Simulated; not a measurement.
# H₂ on a NbAl₃(110) slab cut from the I4/mmm phase: bond length against height over the surface, part 2 of 2

A grid of calculations on H₂ on a NbAl₃(110) slab cut from the I4/mmm phase (8 atoms of substrate and one adsorbate in a 1 × 1 cell), to see where the energy is lowest and how it rises around there.

DFT PBE, scalar-relativistic, plane waves, PAW. The steps go on from the part before.

## (8) The run at (2.650 Å, 1.09 Å)

File input.yaml:

```yaml
crystal:
  lattice:
    - [5.1050443413, 0.0, 0.0]
    - [2.1979512366, 4.6076553787, 0.0]
    - [0.0, 0.0, 22.1818333134]
  atoms:
    - { symbol: Al, position: [0.5, 0.0, 0.1803277458] }
    - { symbol: Al, position: [0.0, 0.5, 0.1803277458] }
    - { symbol: Al, position: [0.0, 0.0, 0.2417303512] }
    - { symbol: Nb, position: [0.5, 0.5, 0.2417303512] }
    - { symbol: Al, position: [0.0, 0.5, 0.3077292633] }
    - { symbol: Al, position: [0.5, 0.0, 0.3077292633] }
    - { symbol: Al, position: [0.5, 0.5, 0.3688528896] }
    - { symbol: Nb, position: [0.0, 0.0, 0.3613157757] }
    - { symbol: H, position: [-0.0095472069, 0.25, 0.4179922003] }
    - { symbol: H, position: [0.5095472069, 0.25, 0.4179922003] }
basis:
  ecutwfc: 420
kpoints:
  mp_grid: { grid: [6, 6, 1] }
hamiltonian:
  xc: pbe
scf:
  occupations: { method: gaussian, width: 0.1 }
output:
  forces: true
  eigenvalues: true
efield:
  axis: 3
  dipole_correction: true
  ramp_width: 0.04
```

Started as:

```
$ dft run input.yaml --threads 1 --pin off --max-ram 3072MiB --backend cpu --events-out ev --progress --plain --runs-dir out
```

The program printed, cut to the lines that bear on the results:

```text
[...]
SCF converged after 9 iterations
Free energy (F): -12358.525907 eV
[...]
E sigma→0 (E₀):  -12358.506512 eV
Entropy (-TS):   -0.038790 eV (-3.879 meV/atom)
Fermi energy:    -0.502085 eV
Dipole field:    D = -0.034099 V/Å  (p = -0.098324 e·Å, saw-weighted, corrected)
Work function:   Φ+ = 4.7660 eV   Φ− = 4.0096 eV
Levels:          The Fermi level and band energies are counted from a zero that moves with the ramp; work functions are not
[...]
--- Forces (eV/Å), atoms counted from 1 ---
  atom   1  Al     0.04102907     0.08033072     0.86852637
  atom   2  Al     0.03565381     0.01526237     0.82178880
  atom   3  Al     0.09665890     0.02737131    -0.99765281
  atom   4  Nb    -0.03790453    -0.37480816    -0.52247085
  atom   5  Al    -0.12134907    -0.30849873     0.03364194
  atom   6  Al    -0.14655609    -0.12328676    -0.06691237
  atom   7  Al     0.13517915     0.35130686    -0.20543219
  atom   8  Nb    -0.56935752     0.24829590     0.09121746
[...]
--- Band table (eV; the first three rows and the last of 20) ---
[...]
```

Run time: 29 s. Hardware: 1 thread of Arm Neoverse V1, shared host; peak memory 0.66 GiB.

From the log: work function 4.77 eV (top face), 4.01 eV (bottom face); dipole along +c -0.098 e·Å per cell.

## (9) The run at (1.181 Å, 2.05 Å)

input.yaml, as its differences from that of step 8:

```diff
@@ -14,4 +14,4 @@
     - { symbol: Nb, position: [0.0, 0.0, 0.3613157757] }
-    - { symbol: H, position: [-0.0095472069, 0.25, 0.4179922003] }
-    - { symbol: H, position: [0.5095472069, 0.25, 0.4179922003] }
+    - { symbol: H, position: [0.1343300938, 0.25, 0.4612708593] }
+    - { symbol: H, position: [0.3656699062, 0.25, 0.4612708593] }
 basis:
```

Started as:

```
$ dft run input.yaml --threads 1 --pin off --max-ram 3072MiB --backend cpu --events-out ev --progress --plain --runs-dir out
```

The program printed, cut to the lines that bear on the results:

```text
Warning: RAYON_NUM_THREADS=1 ignored (pool sized by the plan → 1); use --threads N
[...]
Pseudopotentials: kind: paw
Pseudopotential: Al, paw, valence charge 3, recommended cutoff 420 eV (normal), Al.paw
Pseudopotential: Nb, paw, valence charge 13, recommended cutoff 420 eV (normal), Nb.paw
Pseudopotential: H, paw, valence charge 1, recommended cutoff 420 eV (normal), H.paw
Functional definition: PBE
[...]
Crystal: 10 atoms, lattice volume = 521.767 Å³
Basis set: ecut = 420 eV, 10217 PW (Γ), exchange–correlation on 72×72×300 points (8 copies of the dense FFT grid, shifted against one another)
Bands: 33, of which v1, the nominal top of the filled ones, is band 23 counted from 1 (22 counted from 0)
Symmetry: 1 space group operations
Space group: P1 (ITA 1), of the structure as read, at distance tolerance 8.1e-5 Å
k-points: 20 of 36 (time reversal used)
[...]
SCF converged after 8 iterations
Free energy (F): -12357.410949 eV
[...]
E sigma→0 (E₀):  -12357.399897 eV
Entropy (-TS):   -0.022104 eV (-2.210 meV/atom)
Fermi energy:    -0.399294 eV
Dipole field:    D = -0.018852 V/Å  (p = -0.054360 e·Å, saw-weighted, corrected)
Work function:   Φ+ = 4.4768 eV   Φ− = 4.0586 eV
Levels:          The Fermi level and band energies are counted from a zero that moves with the ramp; work functions are not
[...]
--- Forces (eV/Å), atoms counted from 1 ---
  atom   1  Al     0.00671530     0.00528421     0.92652191
  atom   2  Al     0.00890949     0.00928430     0.93002784
  atom   3  Al     0.00538020    -0.00225972    -0.90017015
  atom   4  Nb     0.00932688    -0.02748688    -1.03803820
  atom   5  Al    -0.01285384    -0.01704253    -0.05783944
  atom   6  Al     0.01521011     0.00423103    -0.07082186
  atom   7  Al     0.02093427    -0.11953533     0.06340803
  atom   8  Nb     0.24922575     0.26620724     0.50578358
[...]
--- Band table (eV; the first three rows and the last of 20) ---
[...]
```

Wall time 28 s (1 thread of Arm Neoverse V1, shared host); peak memory 0.66 GiB.

This gives work function 4.48 eV (top face), 4.06 eV (bottom face); dipole along +c -0.054 e·Å per cell.

## (10) Point (1.181 Å, 3.00 Å)

input.yaml, as its differences from that of step 9:

```diff
@@ -14,4 +14,4 @@
     - { symbol: Nb, position: [0.0, 0.0, 0.3613157757] }
-    - { symbol: H, position: [0.1343300938, 0.25, 0.4612708593] }
-    - { symbol: H, position: [0.3656699062, 0.25, 0.4612708593] }
+    - { symbol: H, position: [0.1343300938, 0.25, 0.5040986989] }
+    - { symbol: H, position: [0.3656699062, 0.25, 0.5040986989] }
 basis:
```

Started as:

```
$ dft run input.yaml --threads 1 --pin off --max-ram 3072MiB --backend cpu --events-out ev --progress --plain --runs-dir out
```

The program printed:

```text
[... 37 lines left out ...]
SCF 1 converged in 8 iterations: F = -12357.271014 eV  dr2 = 1.88e-8
SCF converged after 8 iterations
Free energy (F): -12357.271014 eV
Harris-Foulkes:  -12357.271014 eV  (|F-HF|=4.19e-8)
Internal energy: -12357.250441 eV  (E = F + TS)
E sigma→0 (E₀):  -12357.260727 eV
Entropy (-TS):   -0.020573 eV (-2.057 meV/atom)
Fermi energy:    -0.360117 eV
Dipole field:    D = -0.012522 V/Å  (p = -0.036106 e·Å, saw-weighted, corrected)
Work function:   Φ+ = 4.3527 eV   Φ− = 4.0750 eV
Levels:          The Fermi level and band energies are counted from a zero that moves with the ramp; work functions are not
--- Per-component energies (eV) ---
  E_band       = -690.832029
  E_kinetic    = 934.247328
  E_local      = -18228.896948  (includes V_loc(G=0)·N_el)
  E_nonlocal   = 307.663809
  E_hartree    = 8571.680151
  E_xc         = -596.536302
  E_vxc        = -608.143699  (∫ρ·V_xc dr)
  E_paw        = -8952.424476  (= ΣΔE_a)
  E_vpaw       = -238.470388  (= ΣTr[D̂ρ^β])
  E_aug_tail   = -0.001869  (compensation charges beyond the density's cutoff)
  E_efield     = 0.000226  (sawtooth field / dipole correction)
  E_vefield    = -0.592248  (∫n·V_field dr)
  E_ewald      = 5607.017641
  E_smearing   = -0.020573  (= −TS)
  E_closure    = -0.000000  (closes the sum)
  Σ components = -12357.271014   (vs F -12357.271014, Δ=0.00e0)
--- Forces (eV/Å), atoms counted from 1 ---
  atom   1  Al    -0.00071209    -0.00167507     0.90365444
  atom   2  Al    -0.00169007     0.00105543     0.90457742
  atom   3  Al     0.00109528    -0.00134036    -0.80911709
  atom   4  Nb     0.01112485     0.00161700    -1.03424148
  atom   5  Al     0.00350365    -0.00523362    -0.00057205
  atom   6  Al     0.00469947     0.00570029    -0.00283304
  atom   7  Al     0.02025311    -0.04038734     0.00221980
  atom   8  Nb     0.03276111     0.04669230     0.06783001
  atom   9  H      4.46371652    -0.00660213     0.03090615
  atom  10  H     -4.53481766     0.00015884    -0.06246024
  max |Σ_I F_I| component: 6.58e-5 eV/Å
--- Band table (eV; the first three rows and the last of 20) ---
  k-point 0: bands = ["-54.9752", "-54.8167", "-31.2569", "-31.0164", "-30.9874", "-30.9781", "-30.9051", "-30.8508", "-9.1515", "-6.9670", "-5.1079", "-4.4265", "-4.0748", "-3.3093", "-2.9890", "-2.5170", "-2.4312", "-1.9055", "-1.7274", "-1.5157", "-1.2383", "-0.9960", "-0.6405", "-0.4078", "0.2658", "1.1476", "1.2450", "1.8093", "2.1297", "2.3598", "2.5286", "2.6518", "2.7600"]
  k-point 1: bands = ["-54.9752", "-54.8167", "-31.2569", "-31.0167", "-30.9930", "-30.9725", "-30.9063", "-30.8513", "-8.9466", "-6.7870", "-5.0868", "-5.0312", "-4.3170", "-3.5064", "-2.9251", "-2.7322", "-2.2017", "-1.9587", "-1.4516", "-1.3883", "-1.1834", "-1.0067", "-0.6685", "-0.3512", "0.0756", "1.1450", "1.2594", "1.6162", "1.9000", "2.0438", "2.6779", "3.0118", "3.1053"]
  k-point 2: bands = ["-54.9752", "-54.8167", "-31.2569", "-31.0174", "-30.9992", "-30.9660", "-30.9089", "-30.8521", "-8.3521", "-6.4081", "-6.1096", "-5.0367", "-4.5676", "-3.8660", "-3.3329", "-3.0989", "-2.2078", "-1.7461", "-1.2823", "-1.2433", "-1.0735", "-0.9569", "-0.6023", "-0.0907", "0.3042", "0.9138", "1.1789", "1.4344", "1.8313", "2.1841", "2.5843", "2.8902", "3.3102"]
  k-point 19: bands = ["-54.9752", "-54.8167", "-31.2564", "-31.0192", "-30.9869", "-30.9792", "-30.9061", "-30.8542", "-7.5534", "-6.8079", "-5.7554", "-5.6643", "-4.9329", "-4.1888", "-3.2151", "-2.6300", "-2.5132", "-2.1008", "-1.3605", "-1.1850", "-0.6352", "-0.4392", "-0.2937", "-0.2242", "-0.0626", "0.2512", "0.4844", "1.1179", "1.5970", "2.1123", "2.4205", "3.0483", "3.3090"]
```

Run time: 28 s. Hardware: 1 thread of Arm Neoverse V1, shared host; peak memory 0.66 GiB.

This gives work function 4.35 eV (top face), 4.07 eV (bottom face); dipole along +c -0.036 e·Å per cell.

## (11) All points together

56 points were computed, and 16 have no value (skipped by design, atoms too close, or no result). Energies in eV, from the lowest computed point:

```
height of the H2 axis above the plane of Al7 (Å) ↓, distance H9-H10 (Å) →  0.650  0.750  0.919  1.181  1.495  1.849  2.235  2.650
                                                                     3.60   0.22   0.00   0.35   1.48      –      –      –      –
                                                                     3.00   0.24   0.02   0.36   1.47      –      –      –      –
                                                                     2.60   0.27   0.05   0.38   1.45      –      –      –      –
                                                                     2.05   0.37   0.13   0.41   1.33   2.23      –      –      –
                                                                     1.73   0.46   0.20   0.43   1.18   1.81   2.00   1.86   1.65
                                                                     1.41   0.60   0.31   0.44   0.98   1.31   1.22   0.93   0.66
                                                                     1.09   0.81   0.47   0.51   0.82   0.90   0.67   0.39   0.21
                                                                     0.77   1.14   0.76   0.69   0.83   0.80   0.66   0.63   0.79
                                                                     0.45   1.63   1.20   1.03   1.04   1.05   1.20   1.70      –
```

Geometry at the lowest point:

```xyz
10
Lattice="5.105 0.000 0.000 2.198 4.608 0.000 0.000 0.000 22.182" Properties=species:S:1:pos:R:3 pbc="T T T"
Al    2.553    0.000    4.000
Al    1.099    2.304    4.000
Al    0.000    0.000    5.362
Nb    3.651    2.304    5.362
Al    1.099    2.304    6.826
Al    2.553    0.000    6.826
Al    3.651    2.304    8.182
Nb    0.000    0.000    8.015
H     1.451    1.152   11.782
H     2.201    1.152   11.782
```

The work function of the top face (eV) at each point:

```
height of the H2 axis above the plane of Al7 (Å) ↓, distance H9-H10 (Å) →  0.650  0.750  0.919  1.181  1.495  1.849  2.235  2.650
                                                                     3.60   4.21   4.22   4.23   4.30      –      –      –      –
                                                                     3.00   4.15   4.16   4.20   4.35      –      –      –      –
                                                                     2.60   4.08   4.10   4.16   4.40      –      –      –      –
                                                                     2.05   3.96   4.00   4.12   4.48   5.04      –      –      –
                                                                     1.73   3.91   3.96   4.11   4.50   5.02   5.45   5.62   5.59
                                                                     1.41   3.89   3.94   4.11   4.48   4.93   5.21   5.29   5.26
                                                                     1.09   3.90   3.95   4.08   4.37   4.66   4.79   4.80   4.77
                                                                     0.77   3.92   3.94   4.00   4.14   4.25   4.29   4.27   4.25
                                                                     0.45   3.92   3.91   3.90   3.91   3.93   3.93   3.93      –
```

Energy (eV) at eleven even steps along the easiest path on the interpolated surface, from (0.750 Å, 3.60 Å): 0.00, 0.01, 0.05, 0.12, 0.25, 0.63, 0.83, 0.71, 0.51, 0.34, 0.22.

## (12) Outcome

This closing draws on all 2 parts.

```
                                            quantity                                                                             value
                                        lowest point                                                                 (0.750 Å, 3.60 Å)
highest computed point (blank points may lie higher)                                       (1.495 Å, 2.05 Å), 2.23 eV above the lowest
                  work function of the top face (eV)  3.89 at (0.650 Å, 1.41 Å) to 5.62 at (2.235 Å, 1.73 Å); 4.22 at the lowest point
                                 time for all points                                                   28 min on 1 thread, shared host
```

The lowest computed point is at (0.750 Å, 3.60 Å). It lies at the edge of the scanned range, so the true minimum may lie outside. The highest computed point, (1.495 Å, 2.05 Å), lies 2.23 eV above the lowest. Two valleys reach the map's edge, at (0.750 Å, 3.60 Å) and at (2.650 Å, 1.09 Å). On the interpolated surface the pass between them lies about 0.84 eV above the first of these points and 0.62 eV above the second. The runs have no spin polarisation, so an open-shell adsorbate far from the surface lies too high.
